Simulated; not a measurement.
# NbW: bonding charge in real space

For NbW at its listed geometry, this session asks how the density differs from that of free atoms, which states sit where, how the functional moves the density, where an added electron goes, how the density follows a moved atom and where a hole goes.

Program: an electronic-structure code. Level of theory: DFT PBE, scalar-relativistic, plane waves, PAW. These are calculated values, not measurements.

**1. The starting structure**

It takes space group Cmmm (No. 65, orthorhombic). Conventional cell: a = 3.235 Å, b = 4.547 Å, c = 4.598 Å, α = 90.00°, β = 90.00°, γ = 90.00°. Nb (site symmetry mmm) is surrounded by 4 Nb at 2.79 Å and 4 W at 2.81 Å. Around W (site symmetry mmm) lie 4 W at 2.79 Å and 4 Nb at 2.81 Å.

As a file:

```cif
data_structure
_symmetry_space_group_name_H-M 'P 1'
_symmetry_Int_Tables_number 1
_cell_length_a 2.7902
_cell_length_b 2.7902
_cell_length_c 4.5985
_cell_angle_alpha 90.000
_cell_angle_beta 90.000
_cell_angle_gamma 109.145
_cell_volume 33.82
loop_
_atom_site_label
_atom_site_type_symbol
_atom_site_fract_x
_atom_site_fract_y
_atom_site_fract_z
_atom_site_occupancy
Nb1 Nb 0.00000 0.00000 0.00000 1
W1 W 0.50000 0.50000 0.50000 1
```

The structure comes from the Materials Project (structure only).

**2. The base run**

File input.yaml:

```yaml
crystal:
  lattice:
    - [1.61742925, -2.2736268592, 0.0]
    - [1.61742925, 2.2736268592, 0.0]
    - [0.0, 0.0, 4.5984946638]
  atoms:
    - { symbol: Nb, position: [0.0, 0.0, 0.0] }
    - { symbol: W, position: [0.5, 0.5, 0.5] }
basis:
  ecutwfc: 500
  fft_grid_basis: typed
kpoints:
  mp_grid: { grid: [12, 12, 8] }
hamiltonian:
  xc: pbe
scf:
  occupations: { method: gaussian, width: 0.05 }
output:
  forces: true
  stress: true
  eigenvalues: true
  bader: true
  write_density: true
  volumetric_format: npy
  elf: true
```

Command:

```
$ dft run input.yaml --threads 1 --pin off --max-ram 2560MiB --backend cpu --events-out ev --progress --plain --runs-dir out
```

The program printed, cut to the lines that bear on the results:

```text
Warning: RAYON_NUM_THREADS=1 ignored (pool sized by the plan → 1); use --threads N
[...]
Pseudopotentials: kind: paw
Pseudopotential: Nb, paw, valence charge 13, recommended cutoff 420 eV (normal), Nb.paw
Pseudopotential: W, paw, valence charge 14, recommended cutoff 420 eV (normal), W.paw
Functional definition: PBE
[...]
Crystal: 2 atoms, lattice volume = 33.821 Å³
Basis set: ecut = 500 eV, 865 PW (Γ), exchange–correlation on 48×48×72 points (8 copies of the dense FFT grid, shifted against one another)
Bands: 18, of which v1, the nominal top of the filled ones, is band 14 counted from 1 (13 counted from 0)
Symmetry: 8 space group operations
Space group: Cmmm (ITA 65), of the structure as read, at distance tolerance 3.2e-5 Å
k-points: 215 of 1152
[...]
SCF iter   1: F=—  HF=-14937.213495 eV  |F-HF|=—  |Δ(HF+E_count)|=         —  Δρ=2.25e-3  dr2=9.43e-4  ethr=1.77e-3  ⟨swp⟩=5.3  Hψ=17083  notcnv=0
[...]
SCF iter   6: F=-14937.214209 eV  HF=-14937.214209 eV  |F-HF|=2.53e-10  |Δ(HF+E_count)|=   4.61e-9  Δρ=1.43e-6  dr2=4.46e-10  ethr=1.85e-10  ⟨swp⟩=3.6  Hψ=12734  notcnv=0
[...]
SCF converged after 6 iterations
Free energy (F): -14937.214209 eV
[...]
E sigma→0 (E₀):  -14937.213472 eV
Entropy (-TS):   -0.001474 eV (-0.737 meV/atom)
Fermi energy:    19.757693 eV
[...]
--- Forces (eV/Å), atoms counted from 1 ---
  atom   1  Nb    -0.00000000     0.00000000     0.00000000
  atom   2  W      0.00000000     0.00000000     0.00000000
[...]
--- Stress (GPa, compression-positive) ---
       -0.429703       0.000000       0.000000
        0.000000       1.206260       0.000000
        0.000000       0.000000       0.560400
  P = ⅓ Tr σ = 0.4457 GPa (4.457 kbar)
--- Band table (eV; the first three rows and the last of 215) ---
  k-point 0: bands = ["-53.6418", "-34.4602", "-17.9661", "-17.5771", "-17.3816", "-10.5276", "-10.0001", "-9.7678", "12.1647", "15.3079", "17.3965", "19.6371", "19.6745", "19.7420", "21.5312", "22.5888", "22.7254", "23.1810"]
[...]
--- Bader charges: 2 sites ---
  site symbol  charge [e]  shift [e]
     0     Nb      0.4345     0.0000
     1      W     -0.4345     0.0000
  estimated error of the sums over rays = 4.7e-4 e
```

Run time: 16 s. Hardware: 1 thread of Intel Xeon 6975P-C (Granite Rapids), shared host; peak memory 0.51 GiB.

**3. Density, ELF and deformation density**

The maps below are laid out on this run's own conventional cell (a, b, c = 3.235, 4.547, 4.598 Å).

Density in a lattice plane of the grid's cell (edges 3.23 and 4.60 Å, at 0.000 of the third edge), which holds Nb and W.

Values in e/Å³, 12 rows by 8 columns:
```
5.05 3.86 1.07 0.29 0.23 0.29 1.07 3.86
1.95 1.27 0.48 0.29 0.27 0.29 0.48 1.27
0.41 0.37 0.35 0.40 0.45 0.40 0.35 0.37
0.26 0.29 0.51 1.39 2.15 1.39 0.51 0.29
0.25 0.31 1.15 4.19 5.21 4.19 1.15 0.31
0.25 0.33 1.65 5.06 3.55 5.06 1.65 0.33
0.25 0.31 1.15 4.19 5.21 4.19 1.15 0.31
0.26 0.29 0.51 1.39 2.15 1.39 0.51 0.29
0.41 0.37 0.35 0.40 0.45 0.40 0.35 0.37
1.95 1.27 0.48 0.29 0.27 0.29 0.48 1.27
5.05 3.86 1.07 0.29 0.23 0.29 1.07 3.86
4.29 4.86 1.54 0.30 0.22 0.30 1.54 4.86
```
Columns run along the first of these edges and rows up along the second, over one cell in 8 and 12 even steps from the bottom left corner. Atoms in the plane (fractional): Nb at (0.00, 0.00), W at (0.50, 0.50).

ELF in the same plane.

Ten even steps from '0' (0.00) to '9' (0.76):
```
4699622343226996
9998523454325899
9985334565433589
5543344555443345
2233344333443332
3444334454433444
5543357888753345
5532479888974235
5422588525885224
5422587202785224
5422588525885224
5532479888974235
5543357888753345
3444334454433444
2233344333443332
5543344555443345
9985334565433589
9998523454325899
4699622343226996
0389631343136983
```
Columns run along the first of these edges and rows up along the second, over one cell in 16 and 20 even steps from the bottom left corner. Atoms in the plane (fractional): Nb at (0.00, 0.00), W at (0.50, 0.50).

Both are smooth fields of the valence electrons: close to the nuclei they are not physical.

Maxima of ELF outside the ion cores: 0.51 between the atoms, 1.8 Å from W.

The reference for the deformation density is the superposition of neutral spherical atoms (taken from a run stopped after its first cycle, not shown).

Deformation density: the crystal less neutral atoms. These are valence pseudo-densities (PAW): inside the atomic spheres they are not the true ones.

Deformation density in a lattice plane of the grid's cell (edges 2.79 and 4.60 Å, at 0.000 of the third edge), which holds Nb.

Values in 10⁻³ e/Å³, 12 rows by 8 columns:
```
  46  -71.34 -109.83    0.06   42.61    0.06 -109.83  -71.34
 -95.70 -123.96  -65.26   17.85   46.19   17.85  -65.26 -123.96
 -12.35   -6.10   17.99   43.17   52.14   43.17   17.99   -6.10
  38.15   39.09   42.33   46.22   47.74   46.22   42.33   39.09
  33.20   30.98   31.44   39.78   44.42   39.78   31.44   30.98
  22.99   19.12   21.12   37.87   47.61   37.87   21.12   19.12
  33.20   30.98   31.44   39.78   44.42   39.78   31.44   30.98
  38.15   39.09   42.33   46.22   47.74   46.22   42.33   39.09
 -12.35   -6.10   17.99   43.17   52.14   43.17   17.99   -6.10
 -95.70 -123.96  -65.26   17.85   46.19   17.85  -65.26 -123.96
  46  -71.34 -109.83    0.06   42.61    0.06 -109.83  -71.34
 -27.40   46.08  -40.25    8.44   46.60    8.44  -40.25   46.08
```
Columns run along the first of these edges and rows up along the second, over one cell in 8 and 12 even steps from the bottom left corner. Atoms in the plane (fractional): Nb at (0.00, 0.00).

What does the deformation density say about the bonding?

Nb–Nb (2.79 Å): Δρ is +0.05 e/Å³ at the midpoint.
W–W (2.79 Å): Δρ is +0.05 e/Å³ at the midpoint.
Nb–W (2.81 Å): Δρ is +0.04 e/Å³ at the midpoint.
Outside the cores the largest gain is 0.06 e/Å³, 1.8 Å from a Nb nucleus, and the largest loss 0.12 e/Å³, at the edge of the Nb core regions.
In all about 0.35 e an atom is rearranged against the free atoms.
Bader charges: Nb +0.43 and W −0.43 e.

**4. Energy-resolved densities and projections**

The windows are set from the levels of the base run, in eV from its Fermi level.

Changes to input.yaml since step 2:

```diff
@@ -17,9 +17,26 @@
   occupations: { method: gaussian, width: 0.05 }
+  n_extra_bands: 6
 output:
   forces: true
-  stress: true
+  stress: false
   eigenvalues: true
-  bader: true
-  write_density: true
+  bader: false
+  write_density: false
   volumetric_format: npy
-  elf: true
+  band_densities:
+    - { e_range: [-0.25, 0.25] }
+    - { e_range: [-1.2, 0.0] }
+    - { e_range: [0.0, 1.2] }
+    - { e_range: [-7.61, -5.06] }
+    - { e_range: [-5.06, -2.53] }
+  dos:
+    e_range: [-30, 8]
+    de: 0.02
+    method: { smearing: { sigma: 0.03, scheme: gaussian } }
+    projected: { site_lists: { Nb: [Nb], W: [W] } }
+checkpoint:
+  read: start.run
+  write: ck
+  compress: false
+  write_wavefunctions: false
+  write_every: 100000
```

Command:

```
$ dft run input.yaml --threads 1 --pin off --max-ram 2560MiB --backend cpu --events-out ev --progress --plain --runs-dir out
```

The program printed, cut to the lines that bear on the results:

```text
Warning: RAYON_NUM_THREADS=1 ignored (pool sized by the plan → 1); use --threads N
scf.n_extra_bands = 6 over 14 filled bands (N_el = 27.0): the run solves 20 bands
[...]
[... 4 set-up lines as earlier in the session ...]
[...]
Crystal: 2 atoms, lattice volume = 33.821 Å³
Basis set: ecut = 500 eV, 865 PW (Γ), exchange–correlation on 48×48×72 points (8 copies of the dense FFT grid, shifted against one another)
Bands: 20, of which v1, the nominal top of the filled ones, is band 14 counted from 1 (13 counted from 0)
[... 2 set-up lines as earlier in the session ...]
k-points: 215 of 1152
[...]
Fermi energy:    19.757694 eV
[...]
--- Forces (eV/Å), atoms counted from 1 ---
  atom   1  Nb    -0.00000000     0.00000000     0.00000000
  atom   2  W      0.00000000     0.00000000     0.00000000
[...]
--- Band table (eV; the first three rows and the last of 215) ---
  k-point 0: bands = ["-53.6418", "-34.4602", "-17.9661", "-17.5771", "-17.3816", "-10.5276", "-10.0001", "-9.7678", "12.1647", "15.3079", "17.3965", "19.6371", "19.6745", "19.7420", "21.5312", "22.5888", "22.7254", "23.1810", "23.8555", "26.2749"]
[...]
--- Band densities, each state counted as filled ---
  window                                       electrons  max residual (eV)  cut levels
  e_range: [-0.25, 0.25]                        0.579861             3.0e-4           0
  e_range: [-1.2, 0]                            3.125000             2.8e-6           0
  e_range: [0, 1.2]                             1.147569             3.2e-4           0
  e_range: [-7.61, -5.06]                       0.482639             2.1e-6           0
  e_range: [-5.06, -2.53]                       3.776042             2.4e-6           0
```

Wall time 3.9 s (1 thread of Intel Xeon 6975P-C (Granite Rapids), shared host); peak memory 0.51 GiB.

| window (eV from the Fermi level) | what it holds | electrons a cell | main Löwdin character |
| --- | --- | --- | --- |
| −7.6 to −5.1 eV | the lower third of the occupied valence band | 0.48 | W 6s (50 %) and Nb 5s (25 %) |
| −5.1 to −2.5 eV | the middle third of the occupied valence band | 3.78 | W 5d (45 %), Nb 4d (35 %) and Nb 5s (10 %) |
| −1.2 to 0.0 eV | the filled states just under the Fermi level | 3.12 | Nb 4d (45 %) and W 5d (45 %) |
| −0.25 to +0.25 eV | the states at the Fermi level | 0.58 | Nb 4d (50 %) and W 5d (40 %) |
| 0.0 to +1.2 eV | the empty states just over the Fermi level | 1.15 | Nb 4d (45 %) and W 5d (45 %) |

Density of the states at the Fermi level, scaled to one electron a cell, in a lattice plane of the grid's cell (edges 2.79 and 4.60 Å, at 0.000 of the third edge), which holds Nb.

Values in 10⁻³ per Å³, 12 rows by 8 columns:
```
80.64 70.74 53.18 33.26 28.97 33.26 53.18 70.74
52.66 37.40 24.04 21.51 21.37 21.51 24.04 37.40
24.09 21.75 19.34 18.87 18.82 18.87 19.34 21.75
16.55 17.11 18.25 19.11 19.36 19.11 18.25 17.11
12.76 13.78 16.84 20.72 22.50 20.72 16.84 13.78
11.08 12.02 15.88 22.08 25.28 22.08 15.88 12.02
12.76 13.78 16.84 20.72 22.50 20.72 16.84 13.78
16.55 17.11 18.25 19.11 19.36 19.11 18.25 17.11
24.09 21.75 19.34 18.87 18.82 18.87 19.34 21.75
52.66 37.40 24.04 21.51 21.37 21.51 24.04 37.40
80.64 70.74 53.18 33.26 28.97 33.26 53.18 70.74
73.55 94.91 89.36 45.35 35.16 45.35 89.36 94.91
```
Columns run along the first of these edges and rows up along the second, over one cell in 8 and 12 even steps from the bottom left corner. Atoms in the plane (fractional): Nb at (0.00, 0.00).

Löwdin projections on the PAW files' atomic orbitals give Nb 4d (50 %) and W 5d (40 %). In space (atomic cells sized by Bader volumes) the density divides as Nb about 50 % and W about 50 %. 

**5. The same cell with r2SCAN**

Changes to input.yaml since step 2:

```diff
@@ -14,3 +14,3 @@
 hamiltonian:
-  xc: pbe
+  xc: r2scan
 scf:
@@ -24,2 +24 @@
   volumetric_format: npy
-  elf: true
```

Command:

```
$ dft run input.yaml --threads 1 --pin off --max-ram 2560MiB --backend cpu --events-out ev --progress --plain --runs-dir out
```

The program printed, cut to the lines that bear on the results:

```text
Warning: RAYON_NUM_THREADS=1 ignored (pool sized by the plan → 1); use --threads N
[...]
[... 1 set-up line as earlier in the session ...]
Pseudopotential: Nb, paw, valence charge 13, recommended cutoff 500 eV (meta_gga), Nb.paw
Pseudopotential: W, paw, valence charge 14, recommended cutoff 500 eV (meta_gga), W.paw
Functional definition: r2SCAN
[...]
Crystal: 2 atoms, lattice volume = 33.821 Å³
Basis set: ecut = 500 eV, 865 PW (Γ), exchange–correlation on 96×96×144 points (64 copies of the dense FFT grid, shifted against one another)
Bands: 18, of which v1, the nominal top of the filled ones, is band 14 counted from 1 (13 counted from 0)
[... 2 set-up lines as earlier in the session ...]
k-points: 215 of 1152
[...]
SCF converged after 7 iterations
Free energy (F): -14961.019550 eV
[...]
E sigma→0 (E₀):  -14961.018810 eV
Entropy (-TS):   -0.001481 eV (-0.740 meV/atom)
Fermi energy:    19.622297 eV
[...]
--- Forces (eV/Å), atoms counted from 1 ---
  atom   1  Nb    -0.00000000     0.00000000     0.00000000
  atom   2  W      0.00000000     0.00000000     0.00000000
[...]
--- Stress (GPa, compression-positive) ---
       -3.244363       0.000000       0.000000
        0.000000      -1.626916       0.000000
        0.000000       0.000000      -1.794256
  P = ⅓ Tr σ = -2.2218 GPa (-22.218 kbar)
--- Band table (eV; the first three rows and the last of 215) ---
  k-point 0: bands = ["-55.6266", "-36.3697", "-19.3224", "-18.8971", "-18.6884", "-11.7015", "-11.1537", "-10.9104", "11.6463", "14.9856", "17.1765", "19.5541", "19.5907", "19.6563", "21.3481", "22.7627", "22.9033", "23.3697"]
[...]
--- Bader charges: 2 sites ---
  site symbol  charge [e]  shift [e]
     0     Nb      0.5011     0.0000
     1      W     -0.5011     0.0000
  estimated error of the sums over rays = 5.2e-4 e
```

Wall time 19 s (1 thread of Intel Xeon 6975P-C (Granite Rapids), shared host); peak memory 0.59 GiB.

Density with r2SCAN less that of the base run, valid outside the PAW spheres.

The difference in a lattice plane of the grid's cell (edges 2.79 and 4.60 Å, at 0.000 of the third edge), which holds Nb.

Ten even steps from '0' (-109.50 × 10⁻³ e/Å³) to '9' (9.45 × 10⁻³ e/Å³):
```
35899999999985
88999999999998
99988999998899
99888999998889
99999999999999
99999999999999
99999999999999
99999999999999
99999999999999
99999999999999
99999999999999
99999999999999
99999999999999
99999999999999
99999999999999
99888999998889
99988999998899
88999999999998
35899999999985
02799998999972
```
Columns run along the first of these edges and rows up along the second, over one cell in 14 and 20 even steps from the bottom left corner. Atoms in the plane (fractional): Nb at (0.00, 0.00).

What differs between the two levels of theory?

r2SCAN has more density 1.8 Å from a Nb nucleus (up to 0.005 e/Å³) and less at the edge of the W core regions (by 0.01 e/Å³).
Bader charges are Nb +0.43 and W −0.43 e with PBE and Nb +0.50 and W −0.50 e with r2SCAN.

(Continued in part 2 of 2.)
